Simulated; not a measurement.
# GaCu3Ge3: what a guessed cell relaxes into

Aim: relax a trial structure of GaCu3Ge3 and see where it ends.

Method: DFT PBE, scalar-relativistic, plane waves, PAW.

### 1 The structure to begin with

The structure is cubic, space group Pm-3m (No. 221). The conventional cell has a = 4.529 Å, b = 4.529 Å, c = 4.529 Å, α = 90.00°, β = 90.00°, γ = 90.00°. Ga (site symmetry m-3m) has 6 Cu at 2.26 Å as nearest neighbours. Cu (site symmetry 4/mmm) has 2 Ga at 2.26 Å and 4 Ge at 2.26 Å as nearest neighbours. Around Ge (site symmetry 4/mmm) lie 4 Cu at 2.26 Å.

As a file:

```
CELL_PARAMETERS angstrom
4.52866 0.00000 0.00000
0.00000 4.52866 0.00000
0.00000 0.00000 4.52866
ATOMIC_POSITIONS crystal
Ga 0.50000 0.50000 0.50000
Cu 0.50000 0.00000 0.50000
Cu 0.50000 0.50000 0.00000
Cu 0.00000 0.50000 0.50000
Ge 0.00000 0.50000 0.00000
Ge 0.00000 0.00000 0.50000
Ge 0.50000 0.00000 0.00000
```

The cell is invented: species swapped into a database cell of Mg3NF3 (Pm-3m, No. 221), with Cu on the Mg sites, Ga on the N sites and Ge on the F sites. Its size is a rough estimate.

### 2 A first look at the guess

Input file input.yaml:

```yaml
crystal:
  lattice:
    - [4.5286598, 0.0, 0.0]
    - [0.0, 4.5286598, 0.0]
    - [0.0, 0.0, 4.5286598]
  atoms:
    - { symbol: Ga, position: [0.5, 0.5, 0.5] }
    - { symbol: Cu, position: [0.5, 0.0, 0.5] }
    - { symbol: Cu, position: [0.5, 0.5, 0.0] }
    - { symbol: Cu, position: [0.0, 0.5, 0.5] }
    - { symbol: Ge, position: [0.0, 0.5, 0.0] }
    - { symbol: Ge, position: [0.0, 0.0, 0.5] }
    - { symbol: Ge, position: [0.5, 0.0, 0.0] }
basis:
  ecutwfc: 420
kpoints:
  mp_grid: { grid: [4, 4, 4] }
hamiltonian:
  xc: pbe
scf:
  occupations: { method: gaussian, width: 0.1 }
  lower_state_search: "off"
output:
  forces: true
  stress: true
  eigenvalues: true
```

Started as:

```console
$ dft run input.yaml --threads 1 --pin off --max-ram 2048MiB --backend cpu --events-out ev --progress --plain --runs-dir out
```

Output (excerpt; [...] marks lines left out):

```text
Warning: RAYON_NUM_THREADS=1 ignored (pool sized by the plan → 1); use --threads N
[...]
Pseudopotentials: kind: paw
Pseudopotential: Ga, paw, valence charge 13, recommended cutoff 420 eV (normal), Ga.paw
Pseudopotential: Cu, paw, valence charge 19, recommended cutoff 420 eV (normal), Cu.paw
Pseudopotential: Ge, paw, valence charge 14, recommended cutoff 420 eV (normal), Ge.paw
Functional definition: PBE
[...]
Crystal: 7 atoms, lattice volume = 92.877 Å³
Basis set: ecut = 420 eV, 1839 PW (Γ), exchange–correlation on 64×64×64 points (8 copies of the dense FFT grid, shifted against one another)
Bands: 68, of which v1, the nominal top of the filled ones, is band 56 counted from 1 (55 counted from 0)
[...]
Free energy (F): -36537.835680 eV
[...]
E sigma→0 (E₀):  -36537.826572 eV
Entropy (-TS):   -0.018215 eV (-2.602 meV/atom)
Fermi energy:    16.271875 eV
[...]
--- Forces (eV/Å), atoms counted from 1 ---
  atom   1  Ga     0.00000000    -0.00000000     0.00000000
  atom   2  Cu     0.00000000    -0.00000000    -0.00000000
  atom   3  Cu     0.00000000    -0.00000000     0.00000000
  atom   4  Cu     0.00000000     0.00000000     0.00000000
  atom   5  Ge     0.00000000    -0.00000000     0.00000000
  atom   6  Ge     0.00000000     0.00000000     0.00000000
  atom   7  Ge    -0.00000000    -0.00000000    -0.00000000
[...]
--- Stress (GPa, compression-positive) ---
       45.244150      -0.000000      -0.000000
        0.000000      45.244150       0.000000
        0.000000       0.000000      45.244150
  P = ⅓ Tr σ = 45.2442 GPa (452.442 kbar)
--- Band table (eV; the first three rows and the last of 10) ---
[...]
```

Run time: 3.4 s. Hardware: 1 thread of Arm Neoverse V2, shared host; peak memory 0.39 GiB.

From the probe: pressure 45.2 GPa, largest force 0.00 eV/Å, gap on this mesh none (metal). A guess like this is first relaxed loosely on the coarse mesh.

(Continued in part 2 of 3.)
